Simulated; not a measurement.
**ZrH₂ (triplet): PBE, r2SCAN, PBE0, B3LYP, r2SCANh over vertical spin and charge gaps and displaced geometries, def2-TZVPP**

Aim: run ZrH₂ (triplet) with these functionals over vertical spin and charge gaps and displaced geometries, and hold them against the top wave-function level at the same points.

Method: def2-TZVPP, all electrons in the functionals; program: unnamed code, Gaussian basis.

Plan: PBE, r2SCAN, PBE0, B3LYP, r2SCANh, at charge 0, triplet; charge 0, singlet; charge 0, quintet; charge 1, doublet; charge 1, quartet; displaced geometry v1; displaced geometry v2 (not every functional at every point).

29 further runs of the same task are left out: 9 for a known fault of the program, 9 that didn't finish, 11 set aside as unsound or not needed. Runs told in other sessions of the task aren't counted.

## 1. The geometry

The geometry is a PBE0/def2-TZVP stationary point (not a proven minimum). No spin-orbit coupling is included. Elements past krypton take def2 core potentials.

3 atoms, charge 0, spin multiplicity 3.

Atoms are counted from 1 here; the program's logs count them from 0.

Bond lengths: Zr1–H2 1.963 Å, Zr1–H3 1.963 Å. Angles: H2–Zr1–H3 180.0°.

No dispersion term is added. B3LYP takes the VWN-RPA correlation.

The geometry shown and the zero of energy belong to the point charge 0, triplet. The yardstick, UCCSD(T), and other wave-function levels (R restricted, U unrestricted, valence and pair active spaces) come from earlier runs.

## 2. PBE, charge 0, triplet

in.yaml

```yaml
crystal:
  periodic: [false, false, false]
  atoms:
    - {symbol: Zr, position_ang: [0.000000, 0.000000, 0.000000]}
    - {symbol: H, position_ang: [0.000000, 0.000000, -1.963300]}
    - {symbol: H, position_ang: [0.000000, 0.000000, 1.963300]}
basis:
  gaussian: {orbitals: def2-TZVPP}
magnetization: {spin_polarized: true, initial_magnetization: 2}
hamiltonian: {xc: {name: PBE}}
output: {orbitals: {seedname: orbitals}}
```

Command:

```console
dft run in.yaml --threads 1 --pin off --events-out ev --progress --plain --max-ram 2393MiB
```

What it wrote, shortened:

```text
Functional definition: PBE
  name "PBE"
  cite "Perdew, Burke & Ernzerhof, Phys. Rev. Lett. 77, 3865 (1996) doi:10.1103/PhysRevLett.77.3865"
  parent pbe
[...]
430 factors; their error is unknown
[...]
mean field -1308.54147358 eV, -48.0880121926 hartree, gradient 4.8e-6 eV, S^2 2.002021; 16 other end points of the search recorded, 0 dependent functions left out
reference -1308.54152382 eV, -48.0880140390 hartree; 8, 6 occupied and 76, 78 virtual orbitals, 430 factors
Total energy: -1308.54152382 eV, -48.0880140390 hartree
```

It took 21 s on 1 thread of Arm Neoverse V1, shared host.

From the report: ⟨S²⟩ of the determinant 2.002 (pure triplet: 2.00).

## 3. PBE, charge 0, singlet

in.yaml: that of step 2 with these lines changed.

```diff
@@ -8,3 +8,3 @@
   gaussian: {orbitals: def2-TZVPP}
-magnetization: {spin_polarized: true, initial_magnetization: 2}
+magnetization: {spin_polarized: true, initial_magnetization: 0}
 hamiltonian: {xc: {name: PBE}}
```

The command is unchanged.

What it wrote, shortened:

```text
Functional definition: PBE
  name "PBE"
  cite "Perdew, Burke & Ernzerhof, Phys. Rev. Lett. 77, 3865 (1996) doi:10.1103/PhysRevLett.77.3865"
  parent pbe
[...]
430 factors; their error is unknown
[...]
mean field -1308.39877936 eV, -48.0827682770 hartree, gradient 2.5e-5 eV, S^2 0.981299; 14 other end points of the search recorded, 0 dependent functions left out
reference -1308.39882762 eV, -48.0827700503 hartree; 7, 7 occupied and 77, 77 virtual orbitals, 430 factors
Total energy: -1308.39882762 eV, -48.0827700503 hartree
```

Wall time 32 s (1 thread of Arm Neoverse V1, shared host).

From the report: ⟨S²⟩ of the determinant 0.981 (pure singlet: 0.00). The determinant of PBE (⟨S²⟩ 0.98) is far from a pure spin state, so its energy mixes those of several spin states; that is harmless only where they are near-degenerate.

From charge 0, triplet: +13.8 kJ/mol.

## 4. PBE, charge 0, quintet

in.yaml: that of step 3 with these lines changed.

```diff
@@ -8,3 +8,3 @@
   gaussian: {orbitals: def2-TZVPP}
-magnetization: {spin_polarized: true, initial_magnetization: 0}
+magnetization: {spin_polarized: true, initial_magnetization: 4}
 hamiltonian: {xc: {name: PBE}}
```

Same command.

What it wrote, shortened:

```text
Functional definition: PBE
  name "PBE"
  cite "Perdew, Burke & Ernzerhof, Phys. Rev. Lett. 77, 3865 (1996) doi:10.1103/PhysRevLett.77.3865"
  parent pbe
[...]
430 factors; their error is unknown
[...]
mean field -1306.84927685 eV, -48.0258251101 hartree, gradient 9.3e-6 eV, S^2 6.002785; 16 other end points of the search recorded, 0 dependent functions left out
reference -1306.84933306 eV, -48.0258271757 hartree; 9, 5 occupied and 75, 79 virtual orbitals, 430 factors
Total energy: -1306.84933306 eV, -48.0258271757 hartree
```

Run time: 24 s. Hardware: 1 thread of Arm Neoverse V1, shared host.

From the report: ⟨S²⟩ of the determinant 6.003 (pure quintet: 6.00).

From charge 0, triplet: +163.3 kJ/mol.

## 5. PBE, charge 1, doublet

in.yaml: that of step 4 with these lines changed.

```diff
@@ -8,3 +8,4 @@
   gaussian: {orbitals: def2-TZVPP}
-magnetization: {spin_polarized: true, initial_magnetization: 4}
+total_charge: 1
+magnetization: {spin_polarized: true, initial_magnetization: 1}
 hamiltonian: {xc: {name: PBE}}
```

Launched as before.

What it wrote, shortened:

```text
Functional definition: PBE
  name "PBE"
  cite "Perdew, Burke & Ernzerhof, Phys. Rev. Lett. 77, 3865 (1996) doi:10.1103/PhysRevLett.77.3865"
  parent pbe
[...]
430 factors; their error is unknown
[...]
mean field -1300.53652417 eV, -47.7938357279 hartree, gradient 9.2e-6 eV, S^2 0.911137; 19 other end points of the search recorded, 0 dependent functions left out
reference -1300.53656575 eV, -47.7938372561 hartree; 7, 6 occupied and 77, 78 virtual orbitals, 430 factors
Total energy: -1300.53656575 eV, -47.7938372561 hartree
```

Run time: 33 s. Hardware: 1 thread of Arm Neoverse V1, shared host.

From the report: ⟨S²⟩ of the determinant 0.911 (pure doublet: 0.75).

From charge 0, triplet: +772.4 kJ/mol.

## 6. PBE, charge 1, quartet

in.yaml: that of step 5 with these lines changed.

```diff
@@ -9,3 +9,3 @@
 total_charge: 1
-magnetization: {spin_polarized: true, initial_magnetization: 1}
+magnetization: {spin_polarized: true, initial_magnetization: 3}
 hamiltonian: {xc: {name: PBE}}
```

Same command.

What it wrote, shortened:

```text
Functional definition: PBE
  name "PBE"
  cite "Perdew, Burke & Ernzerhof, Phys. Rev. Lett. 77, 3865 (1996) doi:10.1103/PhysRevLett.77.3865"
  parent pbe
[...]
430 factors; their error is unknown
[...]
mean field -1300.09112001 eV, -47.7774674271 hartree, gradient 5.1e-6 eV, S^2 3.754743; 22 other end points of the search recorded, 0 dependent functions left out
reference -1300.09116014 eV, -47.7774689016 hartree; 8, 5 occupied and 76, 79 virtual orbitals, 430 factors
Total energy: -1300.09116014 eV, -47.7774689016 hartree
```

Run time: 47 s. Hardware: 1 thread of Arm Neoverse V1, shared host.

From the report: ⟨S²⟩ of the determinant 3.755 (pure quartet: 3.75).

From charge 0, triplet: +815.3 kJ/mol.

## 7. PBE, displaced geometry v1

in.yaml

```yaml
crystal:
  periodic: [false, false, false]
  atoms:
    - {symbol: Zr, position_ang: [-0.015433, -0.009008, 0.021640]}
    - {symbol: H, position_ang: [-0.016266, -0.025151, -1.952813]}
    - {symbol: H, position_ang: [0.031698, 0.034159, 1.931173]}
basis:
  gaussian: {orbitals: def2-TZVPP}
magnetization: {spin_polarized: true, initial_magnetization: 2}
hamiltonian: {xc: {name: PBE}}
output: {orbitals: {seedname: orbitals}}
```

Launched as before.

What it wrote, shortened:

```text
Functional definition: PBE
  name "PBE"
  cite "Perdew, Burke & Ernzerhof, Phys. Rev. Lett. 77, 3865 (1996) doi:10.1103/PhysRevLett.77.3865"
  parent pbe
[...]
430 factors; their error is unknown
[...]
mean field -1308.53085475 eV, -48.0876219579 hartree, gradient 1.1e-7 eV, S^2 2.002163; 11 other end points of the search recorded, 0 dependent functions left out
reference -1308.53090490 eV, -48.0876238009 hartree; 8, 6 occupied and 76, 78 virtual orbitals, 430 factors
Total energy: -1308.53090490 eV, -48.0876238009 hartree
```

Run time: 46 s. Hardware: 1 thread of Arm Neoverse V1, shared host.

From the report: ⟨S²⟩ of the determinant 2.002 (pure triplet: 2.00).

From charge 0, triplet: +1.0 kJ/mol.

## 8. PBE, displaced geometry v2

in.yaml

```yaml
crystal:
  periodic: [false, false, false]
  atoms:
    - {symbol: Zr, position_ang: [0.084376, 0.005225, -0.005002]}
    - {symbol: H, position_ang: [-0.080498, 0.013599, -1.956709]}
    - {symbol: H, position_ang: [-0.003878, -0.018825, 1.961711]}
basis:
  gaussian: {orbitals: def2-TZVPP}
magnetization: {spin_polarized: true, initial_magnetization: 2}
hamiltonian: {xc: {name: PBE}}
output: {orbitals: {seedname: orbitals}}
```

Launched as before.

What it wrote, shortened:

```text
Functional definition: PBE
  name "PBE"
  cite "Perdew, Burke & Ernzerhof, Phys. Rev. Lett. 77, 3865 (1996) doi:10.1103/PhysRevLett.77.3865"
  parent pbe
[...]
430 factors; their error is unknown
[...]
mean field -1308.58843720 eV, -48.0897380738 hartree, gradient 6.2e-6 eV, S^2 2.005175; 7 other end points of the search recorded, 0 dependent functions left out
reference -1308.58848749 eV, -48.0897399220 hartree; 8, 6 occupied and 76, 78 virtual orbitals, 430 factors
Total energy: -1308.58848749 eV, -48.0897399220 hartree
```

It took 35 s on 1 thread of Arm Neoverse V1, shared host.

From the report: ⟨S²⟩ of the determinant 2.005 (pure triplet: 2.00).

From charge 0, triplet: -4.5 kJ/mol.

## 9. r2SCAN, charge 0, triplet

in.yaml

```yaml
crystal:
  periodic: [false, false, false]
  atoms:
    - {symbol: Zr, position_ang: [0.000000, 0.000000, 0.000000]}
    - {symbol: H, position_ang: [0.000000, 0.000000, -1.963300]}
    - {symbol: H, position_ang: [0.000000, 0.000000, 1.963300]}
basis:
  gaussian: {orbitals: def2-TZVPP}
magnetization: {spin_polarized: true, initial_magnetization: 2}
hamiltonian: {xc: {name: r2SCAN}}
output: {forces: true}
```

Launched as before.

What it wrote:

```text
Functional definition: r2SCAN
  name "r2SCAN"
  cite "Furness, Kaplan, Ning, Perdew & Sun, J. Phys. Chem. Lett. 11, 8208 (2020) doi:10.1021/acs.jpclett.0c02405"
  cite "Furness, Kaplan, Ning, Perdew & Sun, J. Phys. Chem. Lett. 11, 9248 (2020) doi:10.1021/acs.jpclett.0c03077"
  parent r2scan
  parameter k0 = 0.174
  parameter k1 = 0.065
  parameter a1 = 4.9479
  exchange = r2scan_x(k0 = k0, k1 = k1, a1 = a1)
  correlation = r2scan_c
430 factors; their error is unknown
mean field evaluation 1: about -1305.9821 eV, gradient 1.6e1 eV
mean field evaluation 2: about -1307.2751 eV, gradient 8.3e0 eV
mean field evaluation 4: about -1307.9331 eV, gradient 6.3e-1 eV
mean field evaluation 8: about -1307.9349 eV, gradient 8.5e-2 eV
mean field evaluation 16: about -1308.3893 eV, gradient 3.3e0 eV
mean field evaluation 32: about -1309.1389 eV, gradient 7.9e-4 eV
mean field evaluation 64: about -1308.3641 eV, gradient 5.5e-4 eV
mean field evaluation 96: about -1309.1235 eV, gradient 3.1e-1 eV
mean field evaluation 128: about -1308.5925 eV, gradient 2.4e-6 eV
mean field evaluation 160: about -1308.1667 eV, gradient 1.2e-1 eV
mean field evaluation 192: about -1308.4442 eV, gradient 7.0e-1 eV
mean field evaluation 224: about -1309.1445 eV, gradient 1.9e-2 eV
mean field evaluation 256: about -1308.4596 eV, gradient 1.4e0 eV
mean field -1309.13907878 eV, -48.1099737788 hartree, gradient 1.4e-5 eV, S^2 2.003395; 19 other end points of the search recorded, 0 dependent functions left out
the calculation of the forces begins
reference -1309.13910392 eV, -48.1099747026 hartree; 8, 6 occupied and 76, 78 virtual orbitals, 430 factors
Total energy: -1309.13910392 eV, -48.1099747026 hartree
Atom 0 at     0.000000     0.000000     0.000000 Å, force    -0.000000    -0.000000     0.000000 eV/Å
Atom 1 at     0.000000     0.000000    -1.963300 Å, force     0.000000     0.000000    -0.002619 eV/Å
Atom 2 at     0.000000     0.000000     1.963300 Å, force    -0.000000     0.000000     0.002619 eV/Å
Dipole moment:    -0.000000    -0.000000     0.000000 e Å
```

Run time: 74 s. Hardware: 1 thread of Arm Neoverse V1, shared host.

From the report: ⟨S²⟩ of the determinant 2.003 (pure triplet: 2.00).

## 10. r2SCAN, charge 0, singlet

in.yaml: that of step 9 with these lines changed.

```diff
@@ -8,3 +8,3 @@
   gaussian: {orbitals: def2-TZVPP}
-magnetization: {spin_polarized: true, initial_magnetization: 2}
+magnetization: {spin_polarized: true, initial_magnetization: 0}
 hamiltonian: {xc: {name: r2SCAN}}
```

The command is unchanged.

What it wrote:

```text
Functional definition: r2SCAN
  name "r2SCAN"
  cite "Furness, Kaplan, Ning, Perdew & Sun, J. Phys. Chem. Lett. 11, 8208 (2020) doi:10.1021/acs.jpclett.0c02405"
  cite "Furness, Kaplan, Ning, Perdew & Sun, J. Phys. Chem. Lett. 11, 9248 (2020) doi:10.1021/acs.jpclett.0c03077"
  parent r2scan
  parameter k0 = 0.174
  parameter k1 = 0.065
  parameter a1 = 4.9479
  exchange = r2scan_x(k0 = k0, k1 = k1, a1 = a1)
  correlation = r2scan_c
430 factors; their error is unknown
mean field evaluation 1: about -1304.5216 eV, gradient 1.6e1 eV
mean field evaluation 2: about -1305.5468 eV, gradient 1.6e1 eV
mean field evaluation 4: about -1306.9522 eV, gradient 9.8e0 eV
mean field evaluation 8: about -1307.7878 eV, gradient 1.9e0 eV
mean field evaluation 16: about -1308.5609 eV, gradient 1.9e0 eV
mean field evaluation 32: about -1308.9459 eV, gradient 1.1e-3 eV
mean field evaluation 64: about -1308.3953 eV, gradient 1.5e-3 eV
mean field evaluation 96: about -1308.3758 eV, gradient 1.1e-4 eV
mean field evaluation 128: about -1308.3953 eV, gradient 8.0e-4 eV
mean field evaluation 160: about -1308.9440 eV, gradient 6.5e-1 eV
mean field -1308.94587385 eV, -48.1028736287 hartree, gradient 4.2e-6 eV, S^2 0.991552; 9 other end points of the search recorded, 0 dependent functions left out
the calculation of the forces begins
reference -1308.94589925 eV, -48.1028745620 hartree; 7, 7 occupied and 77, 77 virtual orbitals, 430 factors
Total energy: -1308.94589925 eV, -48.1028745620 hartree
Atom 0 at     0.000000     0.000000     0.000000 Å, force    -0.000000    -0.000000     0.000000 eV/Å
Atom 1 at     0.000000     0.000000    -1.963300 Å, force     0.000000     0.000000     0.042926 eV/Å
Atom 2 at     0.000000     0.000000     1.963300 Å, force    -0.000000     0.000000    -0.042926 eV/Å
Dipole moment:    -0.000000     0.000000    -0.000000 e Å
```

Wall time 64 s (1 thread of Arm Neoverse V1, shared host).

From the report: ⟨S²⟩ of the determinant 0.992 (pure singlet: 0.00). The determinant of r2SCAN (⟨S²⟩ 0.99) is far from a pure spin state, so its energy mixes those of several spin states; that is harmless only where they are near-degenerate.

From charge 0, triplet: +18.6 kJ/mol.

## 11. r2SCAN, charge 0, quintet

in.yaml: that of step 10 with these lines changed.

```diff
@@ -8,4 +8,3 @@
   gaussian: {orbitals: def2-TZVPP}
-magnetization: {spin_polarized: true, initial_magnetization: 0}
+magnetization: {spin_polarized: true, initial_magnetization: 4}
 hamiltonian: {xc: {name: r2SCAN}}
-output: {forces: true}
```

Launched as before.

What it wrote, shortened:

```text
Functional definition: r2SCAN
  name "r2SCAN"
  cite "Furness, Kaplan, Ning, Perdew & Sun, J. Phys. Chem. Lett. 11, 8208 (2020) doi:10.1021/acs.jpclett.0c02405"
  cite "Furness, Kaplan, Ning, Perdew & Sun, J. Phys. Chem. Lett. 11, 9248 (2020) doi:10.1021/acs.jpclett.0c03077"
  parent r2scan
[...]
430 factors; their error is unknown
[...]
mean field -1307.36771568 eV, -48.0448773854 hartree, gradient 1.3e-6 eV, S^2 6.008013; 21 other end points of the search recorded, 0 dependent functions left out
reference -1307.36774067 eV, -48.0448783039 hartree; 9, 5 occupied and 75, 79 virtual orbitals, 430 factors
Total energy: -1307.36774067 eV, -48.0448783039 hartree
```

Run time: 43 s. Hardware: 1 thread of Arm Neoverse V1, shared host.

From the report: ⟨S²⟩ of the determinant 6.008 (pure quintet: 6.00).

From charge 0, triplet: +170.9 kJ/mol.

## 12. r2SCAN, charge 1, doublet

in.yaml: that of step 11 with these lines changed.

```diff
@@ -8,3 +8,4 @@
   gaussian: {orbitals: def2-TZVPP}
-magnetization: {spin_polarized: true, initial_magnetization: 4}
+total_charge: 1
+magnetization: {spin_polarized: true, initial_magnetization: 1}
 hamiltonian: {xc: {name: r2SCAN}}
```

Launched as before.

What it wrote, shortened:

```text
Functional definition: r2SCAN
  name "r2SCAN"
  cite "Furness, Kaplan, Ning, Perdew & Sun, J. Phys. Chem. Lett. 11, 8208 (2020) doi:10.1021/acs.jpclett.0c02405"
  cite "Furness, Kaplan, Ning, Perdew & Sun, J. Phys. Chem. Lett. 11, 9248 (2020) doi:10.1021/acs.jpclett.0c03077"
  parent r2scan
[...]
430 factors; their error is unknown
[...]
mean field -1301.07068950 eV, -47.8134659419 hartree, gradient 5.0e-6 eV, S^2 0.759296; 42 other end points of the search recorded, 0 dependent functions left out
reference -1301.07070338 eV, -47.8134664518 hartree; 7, 6 occupied and 77, 78 virtual orbitals, 430 factors
Total energy: -1301.07070338 eV, -47.8134664518 hartree
```

It took 3.5 min on 1 thread of Arm Neoverse V1, shared host.

From the report: ⟨S²⟩ of the determinant 0.759 (pure doublet: 0.75).

From charge 0, triplet: +778.5 kJ/mol.

[end of part 1 of 3]
